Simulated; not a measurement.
MnPt2:

```xyz
3
Lattice="2.8584 0.0000 0.0000 -1.4292 2.4755 0.0000 0.0000 0.0000 6.5325" Properties=species:S:1:pos:R:3 pbc="T T T"
Pt    1.4292    0.8252    2.0656
Pt    0.0000    1.6503    4.4669
Mn    0.0000    0.0000    0.0000
```

The cell comes from a database or a generator and needn't be the stable form of this composition.

| Item | Value |
| --- | --- |
| Program | unnamed code |
| Task | relaxation of cell and atoms |
| Functional | RPBE |
| Dispersion | D3(BJ) |
| Potentials or basis | built-in PAW |
| Cutoff | 420 eV (not typed: the program's choice for these potentials) |
| k mesh | 11 × 11 × 4 |
| Occupations | fermi-dirac, width 0.05 eV |
| Spin | collinear spin, ferromagnetic start |
| Starting moments | [0.0, 0.0, 4.0] μB |

At the start: volume 15.41 Å³/atom.

Task: Where does the relaxation end?

Result: It ends after 9 steps and the volume is 12.89 Å³/atom (-16.3 %); space group P-3m1 (No. 164, to 0.05 Å); moment 3.07 μB per cell.

The path:
```tsv
step	energy change (eV)	largest force (eV/Å)	volume (Å³)
1	0.0000	0.6359	46.22
2	-0.8034	0.8789	40.20
3	-0.9071	0.1398	38.55
4	-0.9082	0.0081	38.75
5	-0.9085	0.0047	38.65
6	-0.9084	0.0005	38.67
7	-0.9029	0.0000	38.67
8	-0.9029	0.0002	38.67
9	-0.9029	0.0002	38.67
```

Final structure:
```cif
data_structure
_symmetry_space_group_name_H-M 'P 1'
_symmetry_Int_Tables_number 1
_cell_length_a 2.6475
_cell_length_b 2.6475
_cell_length_c 6.3706
_cell_angle_alpha 90.000
_cell_angle_beta 90.000
_cell_angle_gamma 120.000
_cell_volume 38.67
loop_
_atom_site_label
_atom_site_type_symbol
_atom_site_fract_x
_atom_site_fract_y
_atom_site_fract_z
_atom_site_occupancy
Pt1 Pt 0.66667 0.33333 0.32137 1
Pt2 Pt 0.33333 0.66667 0.67863 1
Mn1 Mn 0.00000 0.00000 0.00000 1
```

Caveat: the volume moved by over 15 %; the plane-wave basis is chosen anew once the cell has moved, so the energies of steps on either side of that aren't comparable; pairwise dispersion overbinds metals, which lowers pressure and volume; the PAW data sets come from PBE, with cores solved anew for the run's functional, which leaves a small shift of forces and pressure.

Time and hardware: the RPBE+D3(BJ) cell relaxation behind this (3 atoms in its input) took 66 s (wall time) on 2 threads of Arm Neoverse V1, with a peak memory of 0.45 GiB. The command was `dft run input.yaml --threads 2 --pin off --max-ram 5632MiB --backend cpu --events-out ev --progress --plain --runs-dir out`. The host was shared, so the time is rough. The program was a development build.
